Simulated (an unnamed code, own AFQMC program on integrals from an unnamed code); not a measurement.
# CuN (singlet): quantum Monte Carlo beside coupled cluster at distance Cu1–N2 = 1.739 Å, def2-SVP

How near does AFQMC come to the top of the ladder for CuN (singlet)?

Computed with the unnamed code, Gaussian basis, and an in-house AFQMC program on its integrals; all values are calculated. Level: def2-SVP, frozen cores.

The runs, in order: PBE (unrestricted); r2SCAN (unrestricted); PBE0 (unrestricted); B3LYP (unrestricted); wB97M-V (unrestricted); B2PLYP (unrestricted); CCSD(T) on RHF; CCSDT(Q) on RHF; Phaseless AFQMC, CISD trial on RHF; Phaseless AFQMC, single-determinant trial on RHF; Free-projection AFQMC, CISD trial on RHF; UHF; CCSD(T) on UHF; CCSDT(Q) on UHF; Phaseless AFQMC, CISD trial on UHF; Phaseless AFQMC, single-determinant trial on UHF.

10 further runs of the same task are left out: 10 that didn't finish. Runs told in other sessions of the task aren't counted.

### Step 1. The geometry

The geometry derives from a PBE0/def2-TZVP stationary point (not a proven minimum). One bond is set to the value named and the two fragments are kept rigid.

2 atoms, charge 0, spin multiplicity 1.

Atoms are counted from 1 here; the program's logs count them from 0.

Bond lengths: Cu1–N2 1.739 Å.

### Step 2. PBE (unrestricted)

Contents of in.yaml:

```yaml
crystal:
  periodic: [false, false, false]
  atoms:
    - {symbol: Cu, position_ang: [0.000000, 0.000000, 0.000000]}
    - {symbol: N, position_ang: [0.000000, 0.000000, 1.738600]}
basis:
  gaussian: {orbitals: def2-SVP}
magnetization: {spin_polarized: true, initial_magnetization: 0}
hamiltonian: {xc: {name: PBE}}
output: {orbitals: {seedname: orbitals}}
```

The run is started by

```
$ dft run in.yaml --threads 1 --pin off --events-out ev --progress --plain --max-ram 1382MiB
```

Output:

```text
Functional definition: PBE
  name "PBE"
  cite "Perdew, Burke & Ernzerhof, Phys. Rev. Lett. 77, 3865 (1996) doi:10.1103/PhysRevLett.77.3865"
  parent pbe
  parameter kappa = 0.804
  parameter beta = 0.06672455060314922
  exchange = pbe_x(kappa = kappa, mu = beta*pi^2/3)
  correlation = pbe_c(beta = beta)
556 factors; their error is unknown
mean field evaluation 1: about -46100.5134 eV, gradient 4.1e1 eV
mean field evaluation 2: about -45995.6030 eV, gradient 1.1e2 eV
mean field evaluation 4: about -46105.6112 eV, gradient 3.2e1 eV
mean field evaluation 8: about -46108.9234 eV, gradient 6.1e0 eV
mean field evaluation 16: about -46109.0338 eV, gradient 1.2e-1 eV
mean field evaluation 32: about -46110.3231 eV, gradient 5.3e-4 eV
mean field evaluation 64: about -46110.3231 eV, gradient 1.2e-3 eV
mean field evaluation 96: about -46110.2844 eV, gradient 1.8e0 eV
mean field evaluation 128: about -46109.0519 eV, gradient 1.1e0 eV
mean field evaluation 160: about -46109.0361 eV, gradient 3.8e-1 eV
mean field evaluation 192: about -46110.3227 eV, gradient 1.6e-1 eV
mean field evaluation 224: about -46108.6987 eV, gradient 9.5e0 eV
mean field -46110.32308704 eV, -1694.5231187493 hartree, gradient 1.4e-5 eV, S^2 1.002563; 17 other end points of the search recorded, 0 dependent functions left out
reference -46110.32315244 eV, -1694.5231211527 hartree; 18, 18 occupied and 27, 27 virtual orbitals, 556 factors
Total energy: -46110.32315244 eV, -1694.5231211527 hartree
```

It took 4.5 s on 1 thread of AMD EPYC 9R45 (Zen 5), shared host.

From the report: ⟨S²⟩ of the determinant 1.003 (pure singlet: 0.00). The determinant of PBE (⟨S²⟩ 1.00) is far from a pure spin state, so its energy mixes those of several spin states; that is harmless only where they are near-degenerate.

### Step 3. r2SCAN (unrestricted)

in.yaml, as its differences from that of step 2:

```diff
@@ -8,3 +8,2 @@
 magnetization: {spin_polarized: true, initial_magnetization: 0}
-hamiltonian: {xc: {name: PBE}}
-output: {orbitals: {seedname: orbitals}}
+hamiltonian: {xc: {name: r2SCAN}}
```

Same command.

Output (excerpt; [...] marks lines left out):

```text
Functional definition: r2SCAN
  name "r2SCAN"
  cite "Furness, Kaplan, Ning, Perdew & Sun, J. Phys. Chem. Lett. 11, 8208 (2020) doi:10.1021/acs.jpclett.0c02405"
  cite "Furness, Kaplan, Ning, Perdew & Sun, J. Phys. Chem. Lett. 11, 9248 (2020) doi:10.1021/acs.jpclett.0c03077"
  parent r2scan
[...]
556 factors; their error is unknown
[...]
mean field -46117.54878874 eV, -1694.7886583891 hartree, gradient 1.6e-5 eV, S^2 1.005862; 7 other end points of the search recorded, 0 dependent functions left out
reference -46117.54882083 eV, -1694.7886595683 hartree; 18, 18 occupied and 27, 27 virtual orbitals, 556 factors
Total energy: -46117.54882083 eV, -1694.7886595683 hartree
```

Run time: 6 s. Hardware: 1 thread of AMD EPYC 9R45 (Zen 5), shared host.

From the report: ⟨S²⟩ of the determinant 1.006 (pure singlet: 0.00). The determinant of r2SCAN (⟨S²⟩ 1.01) is far from a pure spin state, so its energy mixes those of several spin states; that is harmless only where they are near-degenerate.

### Step 4. PBE0 (unrestricted)

in.yaml, as its differences from that of step 3:

```diff
@@ -8,2 +8,3 @@
 magnetization: {spin_polarized: true, initial_magnetization: 0}
-hamiltonian: {xc: {name: r2SCAN}}
+hamiltonian: {xc: {name: PBE0}}
+output: {orbitals: {seedname: orbitals}}
```

Same command.

Output (excerpt; [...] marks lines left out):

```text
Functional definition: PBE0
  name "PBE0"
  cite "Adamo & Barone, J. Chem. Phys. 110, 6158 (1999) doi:10.1063/1.478522"
  cite "Perdew, Burke & Ernzerhof, Phys. Rev. Lett. 77, 3865 (1996) doi:10.1103/PhysRevLett.77.3865"
  parent pbe
[...]
486 factors; integrals over basis functions are off by at most 9.2e-4 eV
[...]
mean field -46110.08805047 eV, -1694.5144813147 hartree, gradient 6.9e-6 eV, S^2 1.004537; 6 other end points of the search recorded, 0 dependent functions left out
reference -46110.08809797 eV, -1694.5144830603 hartree; 18, 18 occupied and 27, 27 virtual orbitals, 486 factors
Total energy: -46110.08809797 eV, -1694.5144830603 hartree
```

It took 1.4 s on 1 thread of AMD EPYC 9R45 (Zen 5), shared host.

From the report: ⟨S²⟩ of the determinant 1.005 (pure singlet: 0.00). The determinant of PBE0 (⟨S²⟩ 1.00) is far from a pure spin state, so its energy mixes those of several spin states; that is harmless only where they are near-degenerate.

### Step 5. B3LYP (unrestricted)

in.yaml, as its differences from that of step 4:

```diff
@@ -8,3 +8,2 @@
 magnetization: {spin_polarized: true, initial_magnetization: 0}
-hamiltonian: {xc: {name: PBE0}}
-output: {orbitals: {seedname: orbitals}}
+hamiltonian: {xc: {name: B3LYP}}
```

The command is unchanged.

Output (excerpt; [...] marks lines left out):

```text
Functional definition: B3LYP
  name "B3LYP"
  cite "Stephens, Devlin, Chabalowski & Frisch, J. Phys. Chem. 98, 11623 (1994) doi:10.1021/j100096a001"
  cite "Becke, Phys. Rev. A 38, 3098 (1988) doi:10.1103/PhysRevA.38.3098"
  cite "Lee, Yang & Parr, Phys. Rev. B 37, 785 (1988) doi:10.1103/PhysRevB.37.785"
  cite "Vosko, Wilk & Nusair, Can. J. Phys. 58, 1200 (1980) doi:10.1139/p80-159"
[...]
486 factors; integrals over basis functions are off by at most 9.2e-4 eV
[...]
mean field -46119.85609942 eV, -1694.8734504923 hartree, gradient 1.6e-5 eV, S^2 1.003865; 7 other end points of the search recorded, 0 dependent functions left out
reference -46119.85632757 eV, -1694.8734588767 hartree; 18, 18 occupied and 27, 27 virtual orbitals, 486 factors
Total energy: -46119.85632757 eV, -1694.8734588767 hartree
```

It took 2.1 s on 1 thread of AMD EPYC 9R45 (Zen 5), shared host.

From the report: ⟨S²⟩ of the determinant 1.004 (pure singlet: 0.00). The determinant of B3LYP (⟨S²⟩ 1.00) is far from a pure spin state, so its energy mixes those of several spin states; that is harmless only where they are near-degenerate.

### Step 6. wB97M-V (unrestricted)

in.yaml, as its differences from that of step 5:

```diff
@@ -8,2 +8,3 @@
 magnetization: {spin_polarized: true, initial_magnetization: 0}
-hamiltonian: {xc: {name: B3LYP}}
+hamiltonian: {xc: {name: wB97M-V}}
+output: {orbitals: {seedname: orbitals}}
```

The command is unchanged.

Output (excerpt; [...] marks lines left out):

```text
Functional definition: wB97M-V
  name "wB97M-V"
  cite "Mardirossian & Head-Gordon, J. Chem. Phys. 144, 214110 (2016) doi:10.1063/1.4952647"
  cite "Becke, J. Chem. Phys. 107, 8554 (1997) doi:10.1063/1.475007"
  cite "Vydrov & Van Voorhis, J. Chem. Phys. 133, 244103 (2010) doi:10.1063/1.3521275"
  # Of w^i u^j: cxij and so on, Table III.
[...]
  gx(w, u) = 1 - cx + cx01*u + cx10*w
  gss(w, u) = css00 + css04*u^4 + css10*w + css20*w^2 + css43*w^4*u^3
  gos(w, u) = cos00 + cos10*w + (cos20 + cos21*u)*w^2 + (cos60 + cos61*u)*w^6
[...]
      + integral(e_c_pw_mod_opposite_spin*gos(b97_w_opposite, b97_u_opposite)) + vv10(b, c)
486 factors; integrals over basis functions are off by at most 9.2e-4 eV
83 factors; integrals over basis functions are off by at most 1.3e-4 eV
[...]
mean field -46115.27116712 eV, -1694.7049573382 hartree, gradient 1.6e-5 eV, S^2 1.003461; 5 other end points of the search recorded, 0 dependent functions left out
reference -46115.27124146 eV, -1694.7049600701 hartree; 18, 18 occupied and 27, 27 virtual orbitals, 486 factors
Total energy: -46115.27124146 eV, -1694.7049600701 hartree
```

It took 6 s on 1 thread of AMD EPYC 9R45 (Zen 5), shared host.

From the report: ⟨S²⟩ of the determinant 1.003 (pure singlet: 0.00). The determinant of wB97M-V (⟨S²⟩ 1.00) is far from a pure spin state, so its energy mixes those of several spin states; that is harmless only where they are near-degenerate.

### Step 7. B2PLYP (unrestricted)

in.yaml, as its differences from that of step 6:

```diff
@@ -8,3 +8,3 @@
 magnetization: {spin_polarized: true, initial_magnetization: 0}
-hamiltonian: {xc: {name: wB97M-V}}
-output: {orbitals: {seedname: orbitals}}
+hamiltonian: {xc: {name: B2PLYP}}
+correlation: {electrons: outside_noble_gas}
```

The command is unchanged.

Output (excerpt; [...] marks lines left out):

```text
Functional definition: B2PLYP
  name "B2PLYP"
  cite "Grimme, J. Chem. Phys. 124, 034108 (2006) doi:10.1063/1.2148954"
  cite "Becke, Phys. Rev. A 38, 3098 (1988) doi:10.1103/PhysRevA.38.3098"
  cite "Lee, Yang & Parr, Phys. Rev. B 37, 785 (1988) doi:10.1103/PhysRevB.37.785"
[...]
486 factors; integrals over basis functions are off by at most 9.2e-4 eV
[...]
mean field -46103.91124213 eV, -1694.2874877947 hartree, gradient 3.9e-6 eV, S^2 1.005634; 8 other end points of the search recorded, 0 dependent functions left out
10 core orbitals not correlated: weight in the atoms' cores, before any rotation towards them, 1.000 or more for the frozen orbitals, at most 0.000 for the correlated occupied ones
reference -46103.91137238 eV, -1694.2874925814 hartree; 8, 8 occupied and 27, 27 virtual orbitals, 486 factors
second order -14.52154950 eV of doubles, -0.00000000 eV of singles
Total energy: -46107.83219074 eV, -1694.4315799987 hartree
```

Run time: 2.2 s. Hardware: 1 thread of AMD EPYC 9R45 (Zen 5), shared host.

From the report: ⟨S²⟩ of the determinant 1.006 (pure singlet: 0.00). The determinant of B2PLYP (⟨S²⟩ 1.01) is far from a pure spin state, so its energy mixes those of several spin states; that is harmless only where they are near-degenerate.

### Step 8. CCSD(T) on RHF

Contents of in.yaml:

```yaml
crystal:
  periodic: [false, false, false]
  atoms:
    - {symbol: Cu, position_ang: [0.000000, 0.000000, 0.000000]}
    - {symbol: N, position_ang: [0.000000, 0.000000, 1.738600]}
basis:
  gaussian: {orbitals: def2-SVP}
magnetization: {spin_polarized: false}
correlation: {method: ccsd_t, electrons: outside_noble_gas, hamiltonian_folder: ham}
```

Launched as before.

Output (excerpt; [...] marks lines left out):

```text
Functional definition: HF
  name "HF"
  cite "Fock, Z. Phys. 61, 126 (1930) doi:10.1007/BF01340294"
  parent pbe
[...]
486 factors; integrals over basis functions are off by at most 9.2e-4 eV
[...]
mean field -46066.04430281 eV, -1692.8959034421 hartree, gradient 2.0e-6 eV, S^2 0.000000; 4 other end points of the search recorded, 0 dependent functions left out; unrestricted orbitals would lower it
[...]
determinant -46066.04430281 eV, -1692.8959034421 hartree, with singles and doubles -46077.55781085 eV, -1693.3190170582 hartree
determinant -46064.23846699 eV, -1692.8295401995 hartree, with singles and doubles -46075.55325654 eV, -1693.2453510463 hartree
[...]
unrestricted determinant -46068.00212145 eV, -1692.9678519500 hartree, S^2 2.0095
10 core orbitals not correlated: weight in the atoms' cores, before any rotation towards them, 1.000 or more for the frozen orbitals, at most 0.000 for the correlated occupied ones
reference -46066.04430281 eV, -1692.8959034421 hartree; 8, 8 occupied and 27, 27 virtual orbitals, 486 factors
second order -11.81417827 eV of doubles, -0.00000000 eV of singles
cycle   1  -11.53137508 eV  change   -1.8e-2 eV  update   1.1e-2
[...]
cycle  17  -11.56492414 eV  change   -8.1e-6 eV  update   3.7e-6
perturbative correction -0.71013571 eV, -0.0260970059 hartree
WARN: the results are in doubt because among natural orbitals full CI differs from the method by -0.082 eV
Total energy: -46078.31936266 eV, -1693.3470035711 hartree
In doubt: among natural orbitals full CI differs from the method by -0.082 eV
```

It took 2.4 s on 1 thread of AMD EPYC 9R45 (Zen 5), shared host.

From the report: correlation -12.2751 eV; T1 0.063; largest double amplitude 0.16. Mind the lines of doubt at the end of the log.

This run also writes the integrals to the folder ham.

### Step 9. CCSDT(Q) on RHF

in.yaml, as its differences from that of step 8:

```diff
@@ -8,2 +8,2 @@
 magnetization: {spin_polarized: false}
-correlation: {method: ccsd_t, electrons: outside_noble_gas, hamiltonian_folder: ham}
+correlation: {method: ccsdt_q, electrons: outside_noble_gas}
```

Launched as before.

Output (excerpt; [...] marks lines left out):

```text
Functional definition: HF
  name "HF"
  cite "Fock, Z. Phys. 61, 126 (1930) doi:10.1007/BF01340294"
  parent pbe
[...]
829 factors; integrals over basis functions are off by at most 2.0e-7 eV
[...]
mean field -46066.04463847 eV, -1692.8959157774 hartree, gradient 4.6e-6 eV, S^2 0.000000; 4 other end points of the search recorded, 0 dependent functions left out; unrestricted orbitals would lower it
[...]
determinant -46066.04463847 eV, -1692.8959157774 hartree, with singles and doubles -46077.55814146 eV, -1693.3190292080 hartree
determinant -46064.23883118 eV, -1692.8295535833 hartree, with singles and doubles -46075.55364231 eV, -1693.2453652229 hartree
[...]
unrestricted determinant -46068.00245782 eV, -1692.9678643112 hartree, S^2 2.0095
10 core orbitals not correlated: weight in the atoms' cores, before any rotation towards them, 1.000 or more for the frozen orbitals, at most 0.000 for the correlated occupied ones
reference -46066.04463847 eV, -1692.8959157774 hartree; 8, 8 occupied and 27, 27 virtual orbitals, 829 factors
second order -11.81419486 eV of doubles, -0.00000000 eV of singles
cycle   1  -10.49162854 eV  change     1.3e0 eV  update   2.0e-1
[...]
cycle  54  -12.46638301 eV  change    3.6e-7 eV  update   3.5e-7
perturbative correction -0.12788703 eV, -0.0046997617 hartree
WARN: these amplitudes may be one of several solutions (largest doubles amplitude 0.56, level shift 0.00 eV)
Total energy: -46078.63890851 eV, -1693.3587466647 hartree
```

It took 9 s on 1 thread of AMD EPYC 9R45 (Zen 5), shared host.

From the report: correlation -12.5943 eV; T1 0.075; largest double amplitude 0.56. The report flags that the cluster equations may have other roots.

### Step 10. Phaseless AFQMC, CISD trial on RHF

It reads the integrals that the CCSD(T) run on this determinant wrote.

The run is started by

```
$ afqmc ham --method phaseless --trial cisd --walkers 60 --populations 1 --least-time 40 --time-step 0.005 --steps-per-block 50 --equilibration-blocks 40 --max-blocks 300 --target-error 0.00048 --factor-cut 1e-05 --seed 7878 --release-times 0.24,0.6,1.2,1.8,2.6 --release-step 0.04 --release-every 4 --taylor-order 6
```

Output:

```text
orbitals 35  electrons 8 8  factors 294 of 486
reference energy -1692.89590344 Eh
CCSD correlation -0.42500306 Eh in 22 cycles, weight of the determinant in the CISD state 0.7538
energy of the start -1693.320907 Eh
 block  time / (1/Eh)  mean weight  energy / Eh
     1     0.250  0.9999  -1693.320674
     2     0.500  1.0029  -1693.328011
     3     0.750  0.9983  -1693.334149
     4     1.000  1.0041  -1693.337485
     5     1.250  0.9992  -1693.333348
     6     1.500  1.0027  -1693.348002
     7     1.750  1.0006  -1693.338709
     8     2.000  1.0021  -1693.336376
     9     2.250  1.0011  -1693.343359
    10     2.500  0.9929  -1693.335035
    17     4.250  0.9996  -1693.337139
    25     6.250  1.0011  -1693.351101
    33     8.250  1.0049  -1693.362122
    41    10.250  1.0059  -1693.358720
    49    12.250  1.0010  -1693.349470
    57    14.250  0.9998  -1693.386184
    65    16.250  1.0015  -1693.359171
    73    18.250  0.9991  -1693.357582
    81    20.250  0.9955  -1693.384491
    89    22.250  1.0009  -1693.349636
    97    24.250  1.0049  -1693.377202
   105    26.250  0.9988  -1693.325294
   113    28.250  1.0000  -1693.390370
   121    30.250  1.0031  -1693.337410
   129    32.250  1.0016  -1693.404818
   137    34.250  0.9971  -1693.336736
   145    36.250  0.9973  -1693.322374
   153    38.250  1.0027  -1693.332338
   161    40.250  1.0023  -1693.347525
   169    42.250  0.9961  -1693.376790
   177    44.250  1.0036  -1693.353742
   185    46.250  0.9987  -1693.357786
   193    48.250  0.9966  -1693.355558
   201    50.250  1.0016  -1693.361510
   209    52.250  0.9981  -1693.334453
   217    54.250  1.0012  -1693.311953
   225    56.250  1.0025  -1693.390620
   233    58.250  0.9960  -1693.388697
   241    60.250  0.9953  -1693.357507
   249    62.250  1.0058  -1693.378109
   257    64.250  0.9970  -1693.370051
   265    66.250  1.0013  -1693.326090
   273    68.250  0.9971  -1693.390663
   281    70.250  0.9977  -1693.352197
   289    72.250  0.9977  -1693.360907
   297    74.250  0.9965  -1693.382459
   305    76.250  0.9997  -1693.353498
   313    78.250  1.0021  -1693.336546
   321    80.250  1.0000  -1693.322303
   329    82.250  0.9965  -1693.352255
   337    84.250  1.0010  -1693.344174
blocks merged  error / Eh  count
     1  0.001522  300
     2  0.001784  150
     4  0.002039  75
     8  0.002172  37
    16  0.002136  18
    32  0.002292  9
released: time / (1/Eh)  energy / Eh  error  mean overlap
  0.24  -1693.351165  0.004111  1.0086
  0.60  -1693.354331  0.003625  0.9905
  1.20  -1693.349859  0.005397  0.9825
  1.80  -1693.373848  0.012005  0.9522
  2.60  -1693.392850  0.029086  0.9253
energy -1693.355824 +/- 0.002172 Eh
```

Energy -46078.5594 ± 0.0591 eV. The run doesn't count as converged. Caveats: constraint bias not in the error; error above the target; large difference.

### Step 11. Phaseless AFQMC, single-determinant trial on RHF

It reads the integrals that the CCSD(T) run on this determinant wrote.

The run is started by

```
$ afqmc ham --method phaseless --trial hf --walkers 120 --populations 1 --least-time 40 --time-step 0.005 --steps-per-block 20 --equilibration-blocks 160 --max-blocks 600 --target-error 0.00144 --factor-cut 1e-05 --seed 8201 --taylor-order 6
```

Output:

```text
orbitals 35  electrons 8 8  factors 294 of 486
reference energy -1692.89590344 Eh
CCSD correlation -0.42500306 Eh in 22 cycles, weight of the determinant in the CISD state 0.7538
energy of the start -1692.895904 Eh
 block  time / (1/Eh)  mean weight  energy / Eh
     1     0.100  1.0036  -1693.055391
     2     0.200  1.0014  -1693.144029
     3     0.300  1.0023  -1693.202744
     4     0.400  1.0007  -1693.231252
     5     0.500  1.0029  -1693.264810
     6     0.600  1.0037  -1693.282912
     7     0.700  1.0007  -1693.322422
     8     0.800  0.9976  -1693.285982
     9     0.900  0.9991  -1693.322980
    10     1.000  1.0010  -1693.377155
    20     2.000  1.0009  -1693.300773
    39     3.900  1.0015  -1693.476562
    58     5.800  1.0010  -1693.385008
    77     7.700  0.9986  -1693.372948
    96     9.600  0.9987  -1693.312271
   115    11.500  0.9963  -1693.367734
   134    13.400  1.0013  -1693.340646
   153    15.300  1.0017  -1693.331997
   172    17.200  0.9985  -1693.381787
   191    19.100  1.0029  -1693.410914
   210    21.000  1.0016  -1693.369508
   229    22.900  0.9997  -1693.399273
   248    24.800  1.0011  -1693.429707
   267    26.700  1.0013  -1693.380096
   286    28.600  1.0048  -1693.413726
   305    30.500  0.9986  -1693.357265
   324    32.400  0.9870  -1693.327199
   343    34.300  0.9983  -1693.442859
   362    36.200  1.0000  -1693.422126
   381    38.100  0.9979  -1693.332107
   400    40.000  0.9921  -1693.373208
   419    41.900  1.0018  -1693.409282
   438    43.800  1.0002  -1693.339737
   457    45.700  1.0019  -1693.347436
   476    47.600  1.0043  -1693.336641
   495    49.500  0.9983  -1693.394612
   514    51.400  0.9973  -1693.373045
   533    53.300  0.9956  -1693.422411
   552    55.200  0.9970  -1693.483961
   571    57.100  0.9968  -1693.376543
   590    59.000  1.0014  -1693.371355
   609    60.900  0.9978  -1693.374513
   628    62.800  1.0002  -1693.429953
   647    64.700  0.9975  -1693.351148
   666    66.600  0.9984  -1693.340486
   685    68.500  0.9991  -1693.370474
   704    70.400  1.0032  -1693.490455
   723    72.300  1.0012  -1693.385964
   742    74.200  1.0008  -1693.304084
blocks merged  error / Eh  count
     1  0.002103  600
     2  0.002654  300
     4  0.003363  150
     8  0.003771  75
    16  0.004007  37
    32  0.004982  18
    64  0.003423  9
energy -1693.372101 +/- 0.004982 Eh
```

Energy -46079.0023 ± 0.1356 eV. The run doesn't count as converged. Caveats: constraint bias not in the error; error above the target; large difference.

(Continued in part 2 of 2.)
